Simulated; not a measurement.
**Pt on Au (Gold) (100)**

Aim: for Au (Gold), cut and relax a (100) slab, then find where and how strongly Pt adsorbs.

The COD entry's cell or inner coordinates are ideal or old and differ from later refinements, so a difference from it is no clean test against experiment.

Computed with an electronic-structure code (DFT PBE, scalar-relativistic, plane waves, PAW, unless a step's input says otherwise).

## 1. The structure to begin with

The structure is cubic, space group Fm-3m (No. 225). The conventional cell has a = 4.158 Å, b = 4.158 Å, c = 4.158 Å, α = 90.00°, β = 90.00°, γ = 90.00°. Au (site symmetry m-3m) is surrounded by 12 Au at 2.94 Å.

Structure file:

```xyz
1
Lattice="0.0000 2.0791 2.0791 2.0791 0.0000 2.0791 2.0791 2.0791 0.0000" Properties=species:S:1:pos:R:3 pbc="T T T"
Au    0.0000    0.0000    0.0000
```

This cell was relaxed beforehand with the same method: volume 17.97 Å³/atom, gap on the mesh none (metal).

## 2. Cutting the slab

Planes are indexed in the bulk's conventional cell (Fm-3m (No. 225)), a = 4.158 Å, b = 4.158 Å, c = 4.158 Å, α = 90.00°, β = 90.00°, γ = 90.00°.

A (100) slab, 6.2 Å thick as cut, with 17 Å of vacuum; its outer planes are Au (top) and Au (bottom).

The slab as cut. Its planes from the bottom up:

```
plane  atoms per cell  height over the lowest (Å)
    1              Au                        0.00
    2              Au                        2.08
    3              Au                        4.16
    4              Au                        6.24
```

## 3. Relaxing the clean slab

File input.yaml:

```yaml
crystal:
  lattice:
    - [2.940230095, 0.0, 0.0]
    - [0.0, 2.940230095, 0.0]
    - [0.0, 0.0, 23.2371699152]
  atoms:
    - { symbol: Au, position: [0.5, 0.5, 0.3657932541] }
    - { symbol: Au, position: [0.0, 0.0, 0.455264418] }
    - { symbol: Au, position: [0.5, 0.5, 0.544735582] }
    - { symbol: Au, position: [0.0, 0.0, 0.6342067459] }
basis:
  ecutwfc: 420
kpoints:
  mp_grid: { grid: [10, 10, 1] }
hamiltonian:
  xc: pbe
scf:
  occupations: { method: gaussian, width: 0.1 }
output:
  forces: true
  eigenvalues: true
  write_density: true
  write_potential: true
  elf: true
  volumetric_format: npy
relax:
  adjacent_minimum: "off"
  f_tol: 0.03
  max_steps: 70
  constraints: [{ sites: [0, 1] }]
efield:
  axis: 3
  dipole_correction: true
```

The run is started by

```bash
> dft run input.yaml --threads 2 --pin off --max-ram 5120MiB --backend cpu --events-out ev --progress --plain --runs-dir out
```

Log:

```text
Warning: RAYON_NUM_THREADS=2 ignored (pool sized by the plan → 2); use --threads N
Engine: dft, x86_64-unknown-linux-gnu
Pseudopotentials: kind: paw
Pseudopotential: Au, paw, valence charge 19, recommended cutoff 420 eV (normal), Au.paw
Functional definition: PBE
  parameter kappa = 0.804
  parameter beta = 0.06672455060314922
  exchange = pbe_x(kappa = kappa, mu = beta*pi^2/3)
  correlation = pbe_c(beta = beta)
Crystal: 4 atoms, lattice volume = 200.884 Å³
Basis set: ecut = 420 eV, 3857 PW (Γ), exchange–correlation on 40×40×320 points (8 copies of the dense FFT grid, shifted against one another)
Bands: 46, of which v1, the nominal top of the filled ones, is band 38 counted from 1 (37 counted from 0)
Symmetry: 8 space group operations
k-points: 21 of 100
Non-local potential: Au, projectors of the file, l = 0: 3, l = 1: 2, l = 2: 2, l = 3: 1
PAW form: soft (Blöchl's): semilocal exchange-correlation on the pseudo side does not see the compensation charge
PAW one-centre angular grid: Au, 590 points (default); XC on 64 Gauss nodes
Initial density: superposition of atomic densities (neutral atoms: chi_scale 0, normalization atom), corrected by the library's trained network
Initial wavefunctions: pseudopotential atomic-orbital guess
Functional: x = pbe(κ = 0.804, μ = 0.2195149727645171), c = pbe(β = 0.06672455060314922)
SCF iter   1: F=—  HF=-52596.342619 eV  |F-HF|=—  |Δ(HF+E_count)|=         —  Δρ=2.84e-3  dr2=1.81e-1  ethr=1.77e-3  p=-0.000 e·Å  D=-5.57e-14 V/Å  ΔV_dip=0.00 eV  dr2_dipole=5.26e-8  V_vac-E_F(+/−)=4.69/4.69 eV  ⟨swp⟩=8.0  Hψ=4205  notcnv=0  defer=5
efield: sawtooth ramp at fractional position 0.9500 (placed from the atoms, in the widest stretch of the axis that holds none; the zero of the levels goes with the place), width 0.1000; the density the first Hamiltonian is built on has a dipole p = -0.000 e·Å; the dipole correction subtracts the counter field D = -5.57e-14 V/Å, which shifts the + side's vacuum level by +0.00 eV against the − side's; the planar-averaged density in the ramp window peaks in size at 1.3e-5 e/Å³
preconditioner: auto → LDOS  [insulator: Δε(μ)=0.116 eV  Ē_g=8.484 eV  σ=0.100 eV  W_gap=0.51  n_scr=44 (ndim 8)  ℏωp=17.4 eV  f_vac=0.587  D(μ)=1.82/eV (n_scr^D=8)  ε∞_Penn≈5.2  β→1.0]
SCF iter   2: F=—  HF=-52596.339662 eV  |F-HF|=—  |Δ(HF+E_count)|=   2.96e-3  Δρ=2.16e-3  dr2=2.73e-2  ethr=2.39e-4  p=0.000 e·Å  D=2.19e-6 V/Å  ΔV_dip=-0.00 eV  dr2_dipole=2.84e-8  V_vac-E_F(+/−)=5.07/5.07 eV  ⟨swp⟩=2.1  Hψ=1525  notcnv=0  defer=44
SCF iter   3: F=—  HF=-52596.335361 eV  |F-HF|=—  |Δ(HF+E_count)|=   4.30e-3  Δρ=5.75e-4  dr2=1.07e-3  ethr=3.59e-5  p=0.000 e·Å  D=3.02e-6 V/Å  ΔV_dip=-0.00 eV  dr2_dipole=1.06e-8  V_vac-E_F(+/−)=4.99/4.99 eV  ⟨swp⟩=2.0  Hψ=1408  notcnv=0  defer=44
SCF iter   4: F=—  HF=-52596.335191 eV  |F-HF|=—  |Δ(HF+E_count)|=   1.70e-4  Δρ=1.66e-4  dr2=1.61e-4  ethr=1.41e-6  p=0.000 e·Å  D=2.84e-6 V/Å  ΔV_dip=-0.00 eV  dr2_dipole=3.50e-9  V_vac-E_F(+/−)=5.00/5.00 eV  ⟨swp⟩=2.3  Hψ=1578  notcnv=0  defer=42
iter 5 did not close the SCF: its close was put off for the readings that it lacked (scf_convergence_deferred on its scf_iter line)
SCF iter   5: F=-52596.335181 eV  HF=-52596.335180 eV  |F-HF|=3.67e-7  |Δ(HF+E_count)|=   1.11e-5  Δρ=4.91e-5  dr2=5.65e-6  ethr=2.12e-7  p=0.000 e·Å  D=1.74e-6 V/Å  ΔV_dip=-0.00 eV  dr2_dipole=1.08e-9  V_vac-E_F(+/−)=5.01/5.01 eV  ⟨swp⟩=2.0  Hψ=1379  notcnv=0  defer=42
SCF iter   6: F=-52596.335183 eV  HF=-52596.335182 eV  |F-HF|=1.00e-6  |Δ(HF+E_count)|=   1.89e-6  Δρ=1.59e-5  dr2=4.08e-7  ethr=7.43e-9  p=0.000 e·Å  D=1.21e-6 V/Å  ΔV_dip=-0.00 eV  dr2_dipole=3.80e-10  V_vac-E_F(+/−)=5.01/5.01 eV  ⟨swp⟩=17.9  Hψ=9592  notcnv=0
SCF 1 converged in 6 iterations: F = -52596.335183 eV  dr2 = 4.08e-7
relax step   1: F+E_penalty+E_count = -52596.33518327 eV  Δ(F+E_penalty+E_count) = +0.000e0 eV  max|allowed force component| = 1.400e-1 eV/Å  Δτ_max = 0.0000 Å  (6 SCF iters, dr2 threshold 2.25e-5 eV, accepted)
Initial density: handed on by an earlier stage of this run
Initial wavefunctions: those handed on with the density
iter 1 solved again at ethr=1.86e-5 eV; its pass at ethr=3.10e-3 eV (dr2=1.41e-2 eV) is discarded
SCF iter   1: F=—  HF=-52596.339846 eV  |F-HF|=—  |Δ(HF+E_count)|=         —  Δρ=2.27e-3  dr2=1.07e-2  ethr=1.86e-5  p=0.000 e·Å  D=8.00e-7 V/Å  ΔV_dip=-0.00 eV  dr2_dipole=2.70e-4  V_vac-E_F(+/−)=4.99/4.99 eV  ⟨swp⟩=2.1  Hψ=3557  notcnv=0  defer=50
efield: sawtooth ramp at fractional position 0.9500 (handed on by an earlier solve), width 0.1000; the density the first Hamiltonian is built on has a dipole p = 0.000 e·Å; the dipole correction subtracts the counter field D = 8.00e-7 V/Å, which shifts the + side's vacuum level by -0.00 eV against the − side's; the planar-averaged density in the ramp window peaks in size at 5.5e-6 e/Å³
preconditioner: auto → LDOS  [metal: Δε(μ)=0.062 eV  Ē_g=8.651 eV  σ=0.100 eV  W_gap=0.33  n_scr=44 (ndim 8)  ℏωp=17.4 eV  f_vac=0.591  D(μ)=1.41/eV (n_scr^D=8)  β→1.0]
SCF iter   2: F=—  HF=-52596.340846 eV  |F-HF|=—  |Δ(HF+E_count)|=   1.00e-3  Δρ=1.88e-3  dr2=1.70e-2  ethr=1.41e-5  p=-0.002 e·Å  D=-1.98e-3 V/Å  ΔV_dip=0.05 eV  dr2_dipole=7.97e-4  V_vac-E_F(+/−)=5.03/4.99 eV  ⟨swp⟩=2.1  Hψ=1572  notcnv=0  defer=50
SCF iter   3: F=—  HF=-52596.337238 eV  |F-HF|=—  |Δ(HF+E_count)|=   3.61e-3  Δρ=3.09e-4  dr2=2.51e-4  ethr=1.41e-5  p=0.001 e·Å  D=4.73e-4 V/Å  ΔV_dip=-0.01 eV  dr2_dipole=4.27e-5  V_vac-E_F(+/−)=4.97/4.98 eV  ⟨swp⟩=2.0  Hψ=1552  notcnv=0  defer=50
SCF iter   4: F=—  HF=-52596.337154 eV  |F-HF|=—  |Δ(HF+E_count)|=   8.43e-5  Δρ=1.37e-4  dr2=5.43e-5  ethr=3.31e-7  p=0.001 e·Å  D=8.55e-4 V/Å  ΔV_dip=-0.02 eV  dr2_dipole=1.00e-7  V_vac-E_F(+/−)=4.96/4.98 eV  ⟨swp⟩=2.5  Hψ=1584  notcnv=0  defer=50
SCF iter   5: F=—  HF=-52596.337141 eV  |F-HF|=—  |Δ(HF+E_count)|=   1.30e-5  Δρ=2.14e-5  dr2=1.31e-6  ethr=7.15e-8  p=0.001 e·Å  D=1.01e-3 V/Å  ΔV_dip=-0.02 eV  dr2_dipole=2.15e-7  V_vac-E_F(+/−)=4.96/4.98 eV  ⟨swp⟩=2.0  Hψ=1375  notcnv=0  defer=50
SCF iter   6: F=-52596.337141 eV  HF=-52596.337141 eV  |F-HF|=1.03e-7  |Δ(HF+E_count)|=   2.82e-7  Δρ=9.60e-6  dr2=3.03e-7  ethr=1.61e-9  p=0.001 e·Å  D=1.10e-3 V/Å  ΔV_dip=-0.03 eV  dr2_dipole=5.18e-8  V_vac-E_F(+/−)=4.96/4.98 eV  ⟨swp⟩=20.5  Hψ=8775  notcnv=0
SCF 2 converged in 6 iterations: F = -52596.337141 eV  dr2 = 3.03e-7
relax step   2: F+E_penalty+E_count = -52596.33714094 eV  Δ(F+E_penalty+E_count) = -1.958e-3 eV  max|allowed force component| = 8.679e-2 eV/Å  Δτ_max = 0.0908 Å  (6 SCF iters, dr2 threshold 1.23e-6 eV, accepted)
SCF iter   1: F=—  HF=-52596.339002 eV  |F-HF|=—  |Δ(HF+E_count)|=         —  Δρ=9.95e-4  dr2=1.83e-3  ethr=2.71e-5  p=0.001 e·Å  D=1.10e-3 V/Å  ΔV_dip=-0.03 eV  dr2_dipole=1.51e-5  V_vac-E_F(+/−)=4.96/4.99 eV  ⟨swp⟩=3.3  Hψ=2420  notcnv=0  defer=50
efield: sawtooth ramp at fractional position 0.9500 (handed on by an earlier solve), width 0.1000; the density the first Hamiltonian is built on has a dipole p = 0.001 e·Å; the dipole correction subtracts the counter field D = 1.10e-3 V/Å, which shifts the + side's vacuum level by -0.03 eV against the − side's; the planar-averaged density in the ramp window peaks in size at 9.1e-6 e/Å³
preconditioner: auto → LDOS  [metal: Δε(μ)=0.044 eV  Ē_g=8.631 eV  σ=0.100 eV  W_gap=0.23  n_scr=44 (ndim 8)  ℏωp=17.4 eV  f_vac=0.590  D(μ)=1.56/eV (n_scr^D=8)  β→1.0]
SCF iter   2: F=—  HF=-52596.339241 eV  |F-HF|=—  |Δ(HF+E_count)|=   2.39e-4  Δρ=8.14e-4  dr2=3.45e-3  ethr=2.41e-6  p=0.002 e·Å  D=2.22e-3 V/Å  ΔV_dip=-0.05 eV  dr2_dipole=3.86e-4  V_vac-E_F(+/−)=4.94/4.99 eV  ⟨swp⟩=2.5  Hψ=2098  notcnv=0  defer=50
SCF iter   3: F=—  HF=-52596.338579 eV  |F-HF|=—  |Δ(HF+E_count)|=   6.62e-4  Δρ=1.49e-4  dr2=1.19e-4  ethr=2.41e-6  p=0.001 e·Å  D=1.17e-3 V/Å  ΔV_dip=-0.03 eV  dr2_dipole=3.33e-5  V_vac-E_F(+/−)=4.97/4.99 eV  ⟨swp⟩=2.0  Hψ=1550  notcnv=0  defer=50
SCF iter   4: F=—  HF=-52596.338588 eV  |F-HF|=—  |Δ(HF+E_count)|=   8.40e-6  Δρ=1.02e-4  dr2=3.56e-5  ethr=1.57e-7  p=0.001 e·Å  D=1.05e-3 V/Å  ΔV_dip=-0.02 eV  dr2_dipole=2.01e-6  V_vac-E_F(+/−)=4.97/4.99 eV  ⟨swp⟩=2.3  Hψ=1645  notcnv=0  defer=50
SCF iter   5: F=—  HF=-52596.338480 eV  |F-HF|=—  |Δ(HF+E_count)|=   1.08e-4  Δρ=2.11e-5  dr2=1.69e-6  ethr=4.69e-8  p=0.001 e·Å  D=8.98e-4 V/Å  ΔV_dip=-0.02 eV  dr2_dipole=3.58e-7  V_vac-E_F(+/−)=4.97/4.99 eV  ⟨swp⟩=2.0  Hψ=1374  notcnv=0  defer=50
SCF iter   6: F=—  HF=-52596.338480 eV  |F-HF|=—  |Δ(HF+E_count)|=   3.20e-7  Δρ=5.78e-6  dr2=1.34e-7  ethr=2.23e-9  p=0.001 e·Å  D=8.41e-4 V/Å  ΔV_dip=-0.02 eV  dr2_dipole=2.34e-8  V_vac-E_F(+/−)=4.97/4.99 eV  ⟨swp⟩=2.0  Hψ=1532  notcnv=0  defer=50
iter 7 did not close the SCF: its close was put off until two iterations running show no level that it waits for move by more than its bar (scf_convergence_deferred on its scf_iter line)
SCF iter   7: F=-52596.338480 eV  HF=-52596.338480 eV  |F-HF|=8.91e-9  |Δ(HF+E_count)|=   2.85e-9  Δρ=1.34e-6  dr2=6.30e-9  ethr=1.32e-10  p=0.001 e·Å  D=8.20e-4 V/Å  ΔV_dip=-0.02 eV  dr2_dipole=2.04e-9  V_vac-E_F(+/−)=4.97/4.99 eV  ⟨swp⟩=19.2  Hψ=7910  notcnv=0
iter 8 did not close the SCF: its close was put off until two iterations running show no level that it waits for move by more than its bar (scf_convergence_deferred on its scf_iter line)
SCF iter   8: F=-52596.338480 eV  HF=-52596.338480 eV  |F-HF|=8.51e-10  |Δ(HF+E_count)|=   1.11e-8  Δρ=4.88e-7  dr2=1.11e-9  ethr=8.29e-12  p=0.001 e·Å  D=8.04e-4 V/Å  ΔV_dip=-0.02 eV  dr2_dipole=1.07e-10  V_vac-E_F(+/−)=4.97/4.99 eV  ⟨swp⟩=9.0  Hψ=6485  notcnv=0
SCF iter   9: F=-52596.338480 eV  HF=-52596.338480 eV  |F-HF|=1.11e-9  |Δ(HF+E_count)|=  4.95e-10  Δρ=1.84e-7  dr2=6.29e-11  ethr=1.46e-12  p=0.001 e·Å  D=8.00e-4 V/Å  ΔV_dip=-0.02 eV  dr2_dipole=2.09e-12  V_vac-E_F(+/−)=4.97/4.99 eV  ⟨swp⟩=8.0  Hψ=6029  notcnv=0
SCF 3 converged in 9 iterations: F = -52596.338480 eV  dr2 = 6.29e-11
relax step   3: F+E_penalty+E_count = -52596.33847974 eV  Δ(F+E_penalty+E_count) = -1.339e-3 eV  max|allowed force component| = 4.102e-3 eV/Å  Δτ_max = 0.0385 Å  (9 SCF iters, accepted)
SCF converged after 9 iterations
Free energy (F): -52596.338480 eV
Harris-Foulkes:  -52596.338480 eV  (|F-HF|=1.11e-9)
Internal energy: -52596.330632 eV  (E = F + TS)
E sigma→0 (E₀):  -52596.334556 eV
Entropy (-TS):   -0.007848 eV (-1.962 meV/atom)
Fermi energy:    3.661362 eV
Dipole field:    D = 0.000798 V/Å  (p = 0.000886 e·Å, saw-weighted, corrected)
Work function:   Φ+ = 4.9731 eV   Φ− = 4.9916 eV
Levels:          The Fermi level and band energies are counted from a zero that moves with the ramp; work functions are not
--- Per-component energies (eV) ---
  E_band       = -2082.768374
  E_kinetic    = 2415.912286
  E_local      = -106804.779126  (includes V_loc(G=0)·N_el)
  E_nonlocal   = 298.354741
  E_hartree    = 52276.012410
  E_xc         = -908.524045
  E_vxc        = -1095.919575  (∫ρ·V_xc dr)
  E_paw        = -38827.994721  (= ΣΔE_a)
  E_vpaw       = -1448.368281  (= ΣTr[D̂ρ^β])
  E_aug_tail   = 0.005634  (compensation charges beyond the density's cutoff)
  E_efield     = 0.000000  (sawtooth field / dipole correction)
  E_vefield    = 0.000963  (∫n·V_field dr)
  E_ewald      = 38954.682190
  E_smearing   = -0.007848  (= −TS)
  E_closure    = 0.000000  (closes the sum)
  Σ components = -52596.338480   (vs F -52596.338480, Δ=0.00e0)
--- Forces (eV/Å), atoms counted from 1 ---
  atom   1  Au     0.00000000    -0.00000000     0.14469818
  atom   2  Au    -0.00000000     0.00000000    -0.13878224
  atom   3  Au    -0.00000000     0.00000000    -0.00410215
  atom   4  Au    -0.00000000    -0.00000000    -0.00181120
  max |Σ_I F_I| component: 2.60e-6 eV/Å
--- Band table (eV; the first three rows and the last of 21) ---
  k-point 0: bands = ["-101.6269", "-101.6032", "-101.1683", "-101.1340", "-53.1266", "-53.0454", "-53.0454", "-53.0369", "-53.0030", "-53.0030", "-52.5990", "-52.5990", "-52.5828", "-52.5647", "-52.5647", "-52.5470", "-5.1260", "-3.6196", "-2.6339", "-2.4546", "-2.3375", "-1.8229", "-1.1247", "-0.7858", "-0.4995", "-0.4995", "0.2833", "0.3101", "0.3101", "0.4837", "0.7507", "0.8059", "1.1788", "1.2810", "1.2810", "1.6604", "1.7797", "1.8895", "1.8895", "3.2853", "5.1230", "8.4682", "8.5047", "9.5631", "10.2325", "12.0584"]
  k-point 1: bands = ["-101.6266", "-101.6029", "-101.1680", "-101.1338", "-53.1248", "-53.0600", "-53.0439", "-53.0320", "-53.0118", "-53.0030", "-52.6077", "-52.5984", "-52.5821", "-52.5734", "-52.5641", "-52.5463", "-4.9157", "-3.4472", "-2.5057", "-2.3250", "-2.1948", "-1.7124", "-1.0709", "-0.6958", "-0.5385", "-0.4658", "-0.0866", "0.1998", "0.2884", "0.6086", "0.7715", "0.8894", "0.9443", "1.0975", "1.4587", "1.5219", "1.6953", "1.7693", "1.9297", "3.6631", "5.6452", "8.6132", "8.6877", "9.7457", "10.3219", "12.1202"]
  k-point 2: bands = ["-101.6258", "-101.6023", "-101.1673", "-101.1330", "-53.1211", "-53.0861", "-53.0399", "-53.0354", "-53.0290", "-53.0031", "-52.6302", "-52.5969", "-52.5960", "-52.5804", "-52.5625", "-52.5446", "-4.3355", "-3.0809", "-2.2711", "-2.0682", "-1.8660", "-1.1876", "-0.8685", "-0.5378", "-0.5027", "-0.4213", "-0.3935", "-0.0437", "0.1742", "0.5284", "0.5361", "0.7236", "0.8106", "1.0071", "1.3299", "1.3642", "1.7122", "1.8983", "2.1234", "4.4703", "6.8023", "8.9284", "9.2335", "9.9628", "10.2701", "11.2083"]
  k-point 20: bands = ["-101.6206", "-101.5977", "-101.1624", "-101.1281", "-53.1376", "-53.1376", "-53.0811", "-53.0811", "-53.0751", "-53.0492", "-52.6823", "-52.6823", "-52.6481", "-52.6481", "-52.5716", "-52.5350", "-2.6170", "-2.5822", "-2.3281", "-2.3281", "-1.6426", "-1.5862", "-1.3147", "-1.3147", "0.1018", "0.1018", "0.9747", "0.9905", "1.4944", "1.4944", "1.5633", "1.5646", "1.9804", "2.0042", "2.3936", "2.4294", "5.8540", "5.8540", "8.1462", "8.1462", "8.4487", "8.4592", "9.0126", "9.0184", "10.6566", "10.6566"]
--- Relaxed structure (3 steps of the walk, 3 accepted, 0 SCFs on fresh bases) ---
  F+E_penalty+E_count = -52596.33847974 eV   max|allowed force component| = 4.102e-3 eV/Å
  atoms:
    - { symbol: Au, position: [0.49999999999999994, 0.49999999999999994, 0.3657932541] }
    - { symbol: Au, position: [0.0, 0.0, 0.45526441800000006] }
    - { symbol: Au, position: [0.49999999999999994, 0.49999999999999994, 0.5442539793434525] }
    - { symbol: Au, position: [-3.45678866245694e-18, -5.240215580848235e-34, 0.6319555015529877] }
```

Wall time 23 s (2 threads of Intel Xeon Platinum 8488C (Sapphire Rapids), shared host); peak memory 0.52 GiB.

Step by step:

```
step  energy from step 1 (eV/cell)  largest force component (eV/Å)
   1                        0.0000                          0.1400
   2                       -0.0020                          0.0868
   3                       -0.0033                          0.0041
```

Step 1 is the start.

A dipole layer in the vacuum cancels the field that periodic copies would set up if the slab's two faces differ.

Atoms 1, 2 (counted from 1; the input counts from 0) are held at their places.

This gives work function 4.97 eV (top face), 4.99 eV (bottom face).

Plane-averaged electrostatic potential energy of an electron across the slab, counted from the Fermi level:

z (Å), V (eV) and a bar:
```
     2.61       4.99 ##############################
     2.90       4.99 ##############################
     3.49       4.99 ##############################
     3.78       4.99 ##############################
     4.07       4.99 ##############################
     4.36       4.99 ##############################
     4.94       4.99 ##############################
     5.23       4.99 ##############################
     5.52       4.98 ##############################
     5.81       4.96 ##############################
     6.39       4.84 ##############################
     6.68       4.66 #############################
     6.97       4.24 #############################
     7.26       3.28 ###########################
     7.84      -4.85 ##############
     8.13     -10.57 #####
     8.42     -13.10 
     9.00      -8.55 ########
     9.29      -2.95 #################
     9.59      -0.94 ####################
     9.88      -4.86 ##############
    10.46     -13.32 
    10.75     -13.08 
    11.04      -9.68 ######
    11.33      -4.04 ###############
    11.91      -4.26 ###############
    12.20      -9.89 ######
    12.49     -13.16 
    12.78     -13.30 
    13.36      -4.78 ##############
    13.65      -1.28 ####################
    13.94      -4.05 ###############
    14.23      -9.55 ######
    14.81     -12.93 #
    15.10      -9.77 ######
    15.39      -3.68 ################
    15.98       3.50 ############################
    16.27       4.33 #############################
    16.56       4.69 #############################
    16.85       4.84 ##############################
    17.43       4.95 ##############################
    17.72       4.96 ##############################
    18.01       4.97 ##############################
    18.30       4.97 ##############################
    18.88       4.97 ##############################
    19.17       4.97 ##############################
    19.46       4.97 ##############################
    19.75       4.97 ##############################
    20.33       4.97 ##############################
    20.62       4.97 ##############################
```

Density in a lattice plane of the grid's cell (edges 2.94 and 23.24 Å, at 0.000 of the third edge), which holds Au.

Ten even steps from ' ' (0.00 e/Å³) to '@' (13.92 e/Å³):
```
            
            
            
            
            
            
**--      --
::..      ..
            
            
@@++      ++
            
            
            
            
            
            
            
            
            
```
Columns run along the first of these edges and rows up along the second, over one cell in 6 and 20 even steps from the bottom left corner. Atoms in the plane (fractional): Au at (0.00, 0.46), Au at (1.00, 0.63).

ELF in the same plane.

Values, 12 rows by 6 columns:
```
0.00 0.00 0.00 0.00 0.00 0.00
0.00 0.00 0.00 0.00 0.00 0.00
0.02 0.02 0.01 0.01 0.01 0.02
0.50 0.41 0.27 0.20 0.27 0.41
0.30 0.25 0.19 0.18 0.19 0.25
0.33 0.27 0.20 0.19 0.20 0.27
0.42 0.33 0.20 0.17 0.20 0.33
0.07 0.12 0.17 0.20 0.17 0.12
0.00 0.01 0.01 0.01 0.01 0.01
0.00 0.00 0.00 0.00 0.00 0.00
0.00 0.00 0.00 0.00 0.00 0.00
0.00 0.00 0.00 0.00 0.00 0.00
```
Columns run along the first of these edges and rows up along the second, over one cell in 6 and 12 even steps from the bottom left corner. Atoms in the plane (fractional): Au at (0.00, 0.46), Au at (1.00, 0.63).

Both are smooth fields of the valence electrons: close to the nuclei they are not physical.

[end of part 1 of 4]
